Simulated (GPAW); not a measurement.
Here is a GPAW 26.7.0 calculation.

File run.py:

```python
from ase import Atoms
from ase.dft.bandgap import bandgap
from ase.io import write
from ase.units import GPa
from gpaw import GPAW, PW

atoms = Atoms(['Nb', 'Ti', 'B', 'B'],
              cell=[[3.1004604, 0.0, 0.0],
                    [0.0, 1.64838668, 4.33209582],
                    [0.0, -1.64838668, 4.33209582]],
              scaled_positions=[[0.5, 0.85360459, 0.85360459],
                                [0.0, 0.14451185, 0.14451185],
                                [0.0, 0.44347223, 0.44347223],
                                [0.5, 0.55841133, 0.55841133]],
              pbc=True)

calc = GPAW(mode=PW(800),
            xc='LDA',
            kpts={'size': (6, 6, 6), 'gamma': True},
            occupations={'name': 'fermi-dirac', 'width': 0.05},
            nbands=31,
            convergence={'density': 1e-05, 'energy': 1e-05},
            maxiter=150,
            txt='gpaw.txt')
atoms.calc = calc
energy = atoms.get_potential_energy()
forces = atoms.get_forces()
stress = atoms.get_stress()
calc.write('gs.gpw')
write('result.traj', atoms)
print(f'Energy: {energy:.6f} eV')
print('Forces (eV/A):')
print(forces.round(4))
print('Stress (GPa):', (stress / GPa).round(3))
print('Fermi level:', round(calc.get_fermi_level(), 4), 'eV')
print(f'Gap: {bandgap(calc)[0]:.4f} eV, direct: {bandgap(calc, direct=True)[0]:.4f} eV')

path = atoms.cell.bandpath('GXSRAZGYX1A1TY,ZT', npoints=60, eps=1e-4)
bs_calc = calc.fixed_density(kpts=path, symmetry='off', nbands=45,
                             convergence={'bands': 'CBM+6.0', 'eigenstates': 1e-6}, txt='bands.txt')
bs = bs_calc.band_structure()
bs.write('bs.json')
print(f'Gap on the path: {bandgap(bs_calc)[0]:.4f} eV')
```

Potentials or basis: the program's PAW data sets (release 1.2.1) made for this functional, pw.

Command:

```sh
$ OMP_NUM_THREADS=1 python run.py
```

Predict the band gap along the path.

none (metal or under the smearing width).

What does it give for the pressure?

-11.5 GPa.

What does it give for the largest force?

0.250 eV/Å.

Forces on the atoms (eV/Å):
```
Nb   0.000  0.000  0.250
Ti   0.000  0.000 -0.138
B    0.000  0.000  0.008
B    0.000  0.000 -0.120
```

Run time: the LDA band structure behind this (4 atoms in its input) took 2.8 min on one thread of Arm Neoverse V1. The host was shared, so the time is rough.
